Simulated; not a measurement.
# Co3Ge2: energy against volume, part 2 of 2

This session on Co3Ge2 sets out to follow the energy without spin against volume.

DFT r2SCAN, scalar-relativistic, plane waves, PAW. The steps go on from the part before.

### 5 V/V0 = 0.92, start: no spin polarisation

input.yaml

```yaml
crystal:
  lattice:
    - [3.7954314463, 0.0, 0.0]
    - [-1.8977157231, 3.2869400508, 0.0]
    - [0.0, 0.0, 4.7076414683]
  atoms:
    - { symbol: Co, position: [0.6666666667, 0.3333333333, 0.24226979] }
    - { symbol: Co, position: [0.6666666667, 0.3333333333, 0.75773021] }
    - { symbol: Co, position: [0.0, 0.0, 0.5] }
    - { symbol: Ge, position: [0.0, 0.0, 0.0] }
    - { symbol: Ge, position: [0.3333333333, 0.6666666667, 0.5] }
basis:
  ecutwfc: 500
kpoints:
  mp_grid: { grid: [12, 12, 8] }
hamiltonian:
  xc: r2scan
scf:
  occupations: { method: gaussian, width: 0.1 }
  lower_state_search: "off"
output:
  forces: true
  stress: true
  eigenvalues: true
  write_density: true
  write_potential: true
  elf: true
  volumetric_format: npy
```

Started as:

```console
dft run input.yaml --threads 1 --pin off --max-ram 2560MiB --backend cpu --events-out ev --progress --plain --runs-dir out
```

Log:

```text
[... 38 lines left out ...]
SCF 1 converged in 10 iterations: F = -23999.752545 eV  dr2 = 3.46e-9
SCF converged after 10 iterations
Free energy (F): -23999.752545 eV
Harris-Foulkes:  -23999.752545 eV  (|F-HF|=1.73e-9)
Internal energy: -23999.719614 eV  (E = F + TS)
E sigma→0 (E₀):  -23999.736080 eV
Entropy (-TS):   -0.032932 eV (-6.586 meV/atom)
Fermi energy:    17.635358 eV
--- Per-component energies (eV) ---
  E_band       = -901.159859
  E_kinetic    = 1606.026143
  E_local      = -13291.484776  (includes V_loc(G=0)·N_el)
  E_nonlocal   = 2224.704212
  E_hartree    = 5769.943273
  E_xc         = -617.139412
  E_vxc        = -835.236603  (∫ρ·V_xc dr)
  E_paw        = -8652.272586  (= ΣΔE_a)
  E_vpaw       = -2197.636710  (= ΣTr[D̂ρ^β])
  E_aug_tail   = 0.000142  (compensation charges beyond the density's cutoff)
  E_vtau       = 52.577143  (kinetic-family band-sum trace: ∫τ·v_τ [+ j·A + Jᵃ·Aᵃ] dr)
  E_ewald      = -11036.439460
  E_core_change = -3.057150  (= ΣΔE_core)
  E_smearing   = -0.032932  (= −TS)
  E_closure    = 0.000000  (closes the sum)
  Σ components = -23999.752545   (vs F -23999.752545, Δ=0.00e0)
--- Forces (eV/Å), atoms counted from 1 ---
  atom   1  Co     0.00000000     0.00000000     0.30959227
  atom   2  Co     0.00000000     0.00000000    -0.30959227
  atom   3  Co     0.00000000     0.00000000    -0.00000000
  atom   4  Ge    -0.00000000    -0.00000000     0.00000000
  atom   5  Ge     0.00000000     0.00000000    -0.00000000
  max |Σ_I F_I| component: 2.87e-16 eV/Å
--- Stress (GPa, compression-positive) ---
       12.217577       0.000000      -0.000000
        0.000000      12.217577      -0.000000
       -0.000000      -0.000000      15.939487
  P = ⅓ Tr σ = 13.4582 GPa (134.582 kbar)
--- Band table (eV; the first three rows and the last of 95) ---
  k-point 0: bands = ["-80.7679", "-80.5266", "-80.4872", "-42.7294", "-42.6834", "-42.6834", "-42.6385", "-42.3923", "-42.2893", "-42.2893", "-42.2620", "-42.2620", "-7.6368", "-7.6003", "-7.6003", "-7.5394", "-7.5394", "-7.4319", "-7.3981", "-7.3981", "-7.3944", "-7.3944", "4.0659", "9.3544", "11.4837", "12.5729", "12.5729", "14.1804", "14.7526", "14.7526", "14.7602", "14.7602", "15.7189", "15.7189", "17.0473", "17.0473", "17.1056", "17.7704", "17.7704", "19.1187", "20.5556", "20.5556", "21.8166", "22.3627", "22.3627", "22.8750", "25.0661", "25.0661"]
  k-point 1: bands = ["-80.7679", "-80.5254", "-80.4885", "-42.7185", "-42.6833", "-42.6833", "-42.6379", "-42.4041", "-42.2889", "-42.2889", "-42.2625", "-42.2625", "-7.6366", "-7.6000", "-7.6000", "-7.5398", "-7.5398", "-7.4301", "-7.3984", "-7.3984", "-7.3938", "-7.3938", "4.1718", "8.8120", "11.9383", "12.6067", "12.6067", "14.2860", "14.4818", "14.4818", "15.0103", "15.0103", "15.7017", "15.7017", "17.0611", "17.0611", "17.0946", "17.7071", "17.7071", "19.1172", "20.7093", "20.7093", "21.9464", "22.3860", "22.3860", "22.5574", "24.9007", "24.9007"]
  k-point 2: bands = ["-80.7678", "-80.5220", "-80.4919", "-42.6897", "-42.6832", "-42.6832", "-42.6345", "-42.4371", "-42.2877", "-42.2877", "-42.2639", "-42.2639", "-7.6361", "-7.5991", "-7.5991", "-7.5409", "-7.5409", "-7.4259", "-7.3987", "-7.3987", "-7.3930", "-7.3930", "4.4826", "7.8271", "12.6432", "12.6992", "12.6992", "14.2015", "14.2015", "14.5825", "15.2395", "15.2395", "15.6612", "15.6612", "16.9824", "17.0948", "17.0948", "17.5507", "17.5507", "19.1691", "21.1145", "21.1145", "21.8999", "22.4451", "22.4451", "22.4514", "24.5591", "24.5591"]
  k-point 94: bands = ["-80.7663", "-80.5149", "-80.5003", "-42.6962", "-42.6912", "-42.6462", "-42.6110", "-42.4943", "-42.2870", "-42.2762", "-42.2761", "-42.2605", "-7.6233", "-7.6009", "-7.5991", "-7.5502", "-7.5426", "-7.4117", "-7.4051", "-7.4032", "-7.3880", "-7.3878", "7.7873", "8.5016", "10.9033", "11.9849", "12.0756", "12.6455", "13.8370", "14.9966", "15.0988", "15.3176", "15.4059", "15.7268", "16.0636", "16.2651", "16.5723", "17.1267", "17.1386", "17.3862", "17.6510", "17.6647", "18.7304", "24.2536", "25.3680", "26.7433", "27.5456", "27.9450"]
```

It took 38 s on 1 thread of Oxide Virtual Turin-like (Zen 5), shared host; peak memory 0.64 GiB.

Density in a lattice plane of the grid's cell (edges 3.80 and 4.71 Å, at 1.000 of the third edge), which holds Co and Ge.

Ten even steps from ' ' (0.17 e/Å³) to '@' (57.16 e/Å³):
```
++--..                              ..--
..                                      
                                        
                                        
                                        
                                        
                                        
....                                  ..
++==..                              ..==
@@**::                              ::**
++==..                              ..==
....                                  ..
                                        
                                        
                                        
                                        
                                        
..                                      
++--..                              ..--
@@**::                              ::**
```
Columns run along the first of these edges and rows up along the second, over one cell in 20 and 20 even steps from the bottom left corner. Atoms in the plane (fractional): Co at (1.00, 0.50), Ge at (1.00, 0.00).

ELF in the same plane.

Ten even steps from ' ' (0.01) to '@' (0.98):
```
      ::----====----::----====----::    
  ....----====--::::::::::--====----....
::::----====--::::......::::--====----::
--========----::..........::----========
------------::::..........::::----------
::::::::::----::::::::::::::----::::::::
--::::....::------------------::....::::
**++==::..::--==============--::..::==++
@@@@##--::..--==============--..::--**@@
@@@@%%==::..--==============--..::==%%@@
@@@@##--::..--==============--..::--**@@
**++==::..::--==============--::..::==++
--::::....::------------------::....::::
::::::::::----::::::::::::::----::::::::
------------::::..........::::----------
--========----::..........::----========
::::----====--::::......::::--====----::
  ....----====--::::::::::--====----....
      ::----====----::----====----::    
::    ..----======------======----..    
```
Columns run along the first of these edges and rows up along the second, over one cell in 20 and 20 even steps from the bottom left corner. Atoms in the plane (fractional): Co at (1.00, 0.50), Ge at (1.00, 0.00).

Both are smooth fields of the valence electrons: close to the nuclei they are not physical.

Maxima of ELF outside the ion cores: 0.57 beside Ge, off the lines to its neighbours, 1.2 Å from Ge.

This run gives -4799.9472 eV/atom at zero smearing, pressure 13.46 GPa, largest force 0.310 eV/Å and no gap on the mesh.

### 6 V/V0 = 0.96, start: no spin polarisation

Changes to input.yaml since step 5:

```diff
@@ -2,5 +2,5 @@
   lattice:
-    - [3.7954314463, 0.0, 0.0]
-    - [-1.8977157231, 3.2869400508, 0.0]
-    - [0.0, 0.0, 4.7076414683]
+    - [3.849659222, 0.0, 0.0]
+    - [-1.924829611, 3.3339026821, 0.0]
+    - [0.0, 0.0, 4.7749025766]
   atoms:
@@ -24,5 +24 @@
   eigenvalues: true
-  write_density: true
-  write_potential: true
-  elf: true
-  volumetric_format: npy
```

Started as:

```console
dft run input.yaml --threads 1 --pin off --max-ram 2560MiB --backend cpu --events-out ev --progress --plain --runs-dir out
```

Log (excerpt; [...] marks lines left out):

```text
Warning: RAYON_NUM_THREADS=1 ignored (pool sized by the plan → 1); use --threads N
[...]
Pseudopotentials: kind: paw
Pseudopotential: Co, paw, valence charge 17, recommended cutoff 500 eV (meta_gga), Co.paw
Pseudopotential: Ge, paw, valence charge 14, recommended cutoff 500 eV (meta_gga), Ge.paw
Functional definition: r2SCAN
[...]
Crystal: 5 atoms, lattice volume = 61.283 Å³
Basis set: ecut = 500 eV, 1547 PW (Γ), exchange–correlation on 120×120×144 points (64 copies of the dense FFT grid, shifted against one another)
Bands: 48, of which v1, the nominal top of the filled ones, is band 40 counted from 1 (39 counted from 0)
Symmetry: 12 space group operations
Space group: P-6m2 (ITA 187), of the structure as read, at distance tolerance 3.9e-5 Å
k-points: 95 of 1152 (time reversal used)
[...]
SCF iter   1: F=-23999.791666 eV  HF=-23999.719818 eV  |F-HF|=7.18e-2  |Δ(HF+E_count)|=         —  Δρ=1.92e-2  dr2=1.35e-1  dr2_τ=1.26e-1  ethr=1.77e-3  ⟨swp⟩=6.0  Hψ=16479  notcnv=0  defer=9
[...]
SCF iter   9: F=-23999.883943 eV  HF=-23999.883943 eV  |F-HF|=4.60e-8  |Δ(HF+E_count)|=   9.70e-8  Δρ=1.22e-5  dr2=6.58e-8  dr2_τ=1.05e-9  ethr=1.27e-10  ⟨swp⟩=9.3  Hψ=18310  notcnv=0
[...]
SCF converged after 9 iterations
Free energy (F): -23999.883943 eV
[...]
E sigma→0 (E₀):  -23999.866575 eV
Entropy (-TS):   -0.034735 eV (-6.947 meV/atom)
Fermi energy:    16.735037 eV
[...]
--- Forces (eV/Å), atoms counted from 1 ---
  atom   1  Co     0.00000000     0.00000000     0.30510003
  atom   2  Co    -0.00000000     0.00000000    -0.30510003
  atom   3  Co    -0.00000000     0.00000000     0.00000000
  atom   4  Ge     0.00000000    -0.00000000     0.00000000
  atom   5  Ge     0.00000000     0.00000000     0.00000000
[...]
--- Stress (GPa, compression-positive) ---
        2.211378       0.000000       0.000000
        0.000000       2.211378       0.000000
        0.000000       0.000000       5.831958
  P = ⅓ Tr σ = 3.4182 GPa (34.182 kbar)
--- Band table (eV; the first three rows and the last of 95) ---
[...]
```

It took 29 s on 1 thread of Oxide Virtual Turin-like (Zen 5), shared host; peak memory 0.65 GiB.

Result: -4799.9733 eV/atom at zero smearing, pressure 3.42 GPa, largest force 0.305 eV/Å and no gap on the mesh.

### 7 V/V0 = 1.04, start: no spin polarisation

Changes to input.yaml since step 6:

```diff
@@ -2,5 +2,5 @@
   lattice:
-    - [3.849659222, 0.0, 0.0]
-    - [-1.924829611, 3.3339026821, 0.0]
-    - [0.0, 0.0, 4.7749025766]
+    - [3.9537541021, 0.0, 0.0]
+    - [-1.976877051, 3.4240514928, 0.0]
+    - [0.0, 0.0, 4.9040160598]
   atoms:
```

Started as:

```console
dft run input.yaml --threads 1 --pin off --max-ram 2560MiB --backend cpu --events-out ev --progress --plain --runs-dir out
```

Log (excerpt; [...] marks lines left out):

```text
[...]
SCF converged after 9 iterations
Free energy (F): -23999.748205 eV
[...]
E sigma→0 (E₀):  -23999.728900 eV
Entropy (-TS):   -0.038609 eV (-7.722 meV/atom)
Fermi energy:    15.136894 eV
[...]
--- Forces (eV/Å), atoms counted from 1 ---
  atom   1  Co     0.00000000     0.00000000     0.28679187
  atom   2  Co     0.00000000     0.00000000    -0.28679187
  atom   3  Co     0.00000000     0.00000000     0.00000000
  atom   4  Ge     0.00000000    -0.00000000     0.00000000
  atom   5  Ge     0.00000000     0.00000000     0.00000000
[...]
--- Stress (GPa, compression-positive) ---
      -11.978106      -0.000000       0.000000
       -0.000000     -11.978106       0.000000
        0.000000       0.000000      -8.529448
  P = ⅓ Tr σ = -10.8286 GPa (-108.286 kbar)
--- Band table (eV; the first three rows and the last of 95) ---
[...]
```

It took 32 s on 1 thread of Oxide Virtual Turin-like (Zen 5), shared host; peak memory 0.67 GiB.

Read-out: -4799.9458 eV/atom at zero smearing, pressure -10.83 GPa, largest force 0.287 eV/Å and no gap on the mesh.

### 8 V/V0 = 1.1, start: no spin polarisation

Changes to input.yaml since step 7:

```diff
@@ -2,5 +2,5 @@
   lattice:
-    - [3.9537541021, 0.0, 0.0]
-    - [-1.976877051, 3.4240514928, 0.0]
-    - [0.0, 0.0, 4.9040160598]
+    - [4.0283707831, 0.0, 0.0]
+    - [-2.0141853915, 3.4886714341, 0.0]
+    - [0.0, 0.0, 4.9965664291]
   atoms:
```

Started as:

```console
dft run input.yaml --threads 1 --pin off --max-ram 2560MiB --backend cpu --events-out ev --progress --plain --runs-dir out
```

Log (excerpt; [...] marks lines left out):

```text
Warning: RAYON_NUM_THREADS=1 ignored (pool sized by the plan → 1); use --threads N
[...]
Pseudopotentials: kind: paw
Pseudopotential: Co, paw, valence charge 17, recommended cutoff 500 eV (meta_gga), Co.paw
Pseudopotential: Ge, paw, valence charge 14, recommended cutoff 500 eV (meta_gga), Ge.paw
Functional definition: r2SCAN
[...]
Crystal: 5 atoms, lattice volume = 70.220 Å³
Basis set: ecut = 500 eV, 1813 PW (Γ), exchange–correlation on 120×120×160 points (64 copies of the dense FFT grid, shifted against one another)
Bands: 48, of which v1, the nominal top of the filled ones, is band 40 counted from 1 (39 counted from 0)
Symmetry: 12 space group operations
Space group: P-6m2 (ITA 187), of the structure as read, at distance tolerance 4.1e-5 Å
k-points: 95 of 1152 (time reversal used)
[...]
SCF iter   1: F=-23999.289771 eV  HF=-23999.273487 eV  |F-HF|=1.63e-2  |Δ(HF+E_count)|=         —  Δρ=2.05e-2  dr2=1.73e-1  dr2_τ=1.08e-1  ethr=1.77e-3  ⟨swp⟩=6.0  Hψ=16243  notcnv=0  defer=17
[...]
SCF iter   9: F=-23999.400228 eV  HF=-23999.400228 eV  |F-HF|=2.89e-8  |Δ(HF+E_count)|=   3.55e-7  Δρ=1.08e-5  dr2=2.77e-8  dr2_τ=2.93e-9  ethr=1.27e-10  ⟨swp⟩=7.9  Hψ=20643  notcnv=0
[...]
SCF converged after 9 iterations
Free energy (F): -23999.400228 eV
[...]
E sigma→0 (E₀):  -23999.379366 eV
Entropy (-TS):   -0.041725 eV (-8.345 meV/atom)
Fermi energy:    14.087209 eV
[...]
--- Forces (eV/Å), atoms counted from 1 ---
  atom   1  Co     0.00000000    -0.00000000     0.26855656
  atom   2  Co     0.00000000    -0.00000000    -0.26855656
  atom   3  Co     0.00000000    -0.00000000     0.00000000
  atom   4  Ge    -0.00000000     0.00000000     0.00000000
  atom   5  Ge    -0.00000000    -0.00000000     0.00000000
[...]
--- Stress (GPa, compression-positive) ---
      -18.972099       0.000000       0.000000
        0.000000     -18.972099       0.000000
        0.000000       0.000000     -15.644804
  P = ⅓ Tr σ = -17.8630 GPa (-178.630 kbar)
--- Band table (eV; the first three rows and the last of 95) ---
[...]
```

It took 35 s on 1 thread of Oxide Virtual Turin-like (Zen 5), shared host; peak memory 0.69 GiB.

Read-out: -4799.8759 eV/atom at zero smearing, pressure -17.86 GPa, largest force 0.269 eV/Å and no gap on the mesh.

### 9 V/V0 = 1.18, start: no spin polarisation

Changes to input.yaml since step 8:

```diff
@@ -2,5 +2,5 @@
   lattice:
-    - [4.0283707831, 0.0, 0.0]
-    - [-2.0141853915, 3.4886714341, 0.0]
-    - [0.0, 0.0, 4.9965664291]
+    - [4.1237520538, 0.0, 0.0]
+    - [-2.0618760269, 3.5712740375, 0.0]
+    - [0.0, 0.0, 5.1148720371]
   atoms:
```

Started as:

```console
dft run input.yaml --threads 1 --pin off --max-ram 2560MiB --backend cpu --events-out ev --progress --plain --runs-dir out
```

Log (excerpt; [...] marks lines left out):

```text
[...]
SCF converged after 10 iterations
Free energy (F): -23998.725188 eV
[...]
E sigma→0 (E₀):  -23998.702119 eV
Entropy (-TS):   -0.046137 eV (-9.227 meV/atom)
Fermi energy:    12.850215 eV
[...]
--- Forces (eV/Å), atoms counted from 1 ---
  atom   1  Co     0.00000000     0.00000000     0.24126159
  atom   2  Co     0.00000000     0.00000000    -0.24126159
  atom   3  Co    -0.00000000     0.00000000     0.00000000
  atom   4  Ge     0.00000000    -0.00000000     0.00000000
  atom   5  Ge    -0.00000000     0.00000000     0.00000000
[...]
--- Stress (GPa, compression-positive) ---
      -25.030725       0.000000       0.000000
        0.000000     -25.030725       0.000000
        0.000000       0.000000     -21.868440
  P = ⅓ Tr σ = -23.9766 GPa (-239.766 kbar)
--- Band table (eV; the first three rows and the last of 95) ---
[...]
```

It took 50 s on 1 thread of Oxide Virtual Turin-like (Zen 5), shared host; peak memory 0.72 GiB.

This run gives -4799.7404 eV/atom at zero smearing, pressure -23.98 GPa, largest force 0.241 eV/Å and no gap on the mesh.

### 10 What the volume changes

The cell is scaled evenly at fixed fractional positions; V0 is the volume of the base cell. Start: no spin polarisation.

```
V/V0  energy above the lowest (meV/atom)  pressure (GPa)
0.80                                 361            62.6
0.86                                 136            33.7
0.92                                26.1            13.5
0.96                                0.00             3.4
1.00                                2.46            -4.5
1.04                                27.5           -10.8
1.10                                97.4           -17.9
1.18                                 233           -24.0
```

### 11 Summary of results

This closing draws on all 2 parts.

| quantity | value |
| --- | --- |
| lowest point, start “no spin polarisation” | V/V0 = 0.96 |

What this shows: For the start “no spin polarisation” the lowest point lies at V/V0 = 0.96. The pressure passes through zero near V/V0 = 0.977, about 12.48 Å³/atom. The base cell is magnetic, so this curve without spin is not the ground state's. The final runs have no spin polarisation, so a magnetic state may lie lower.
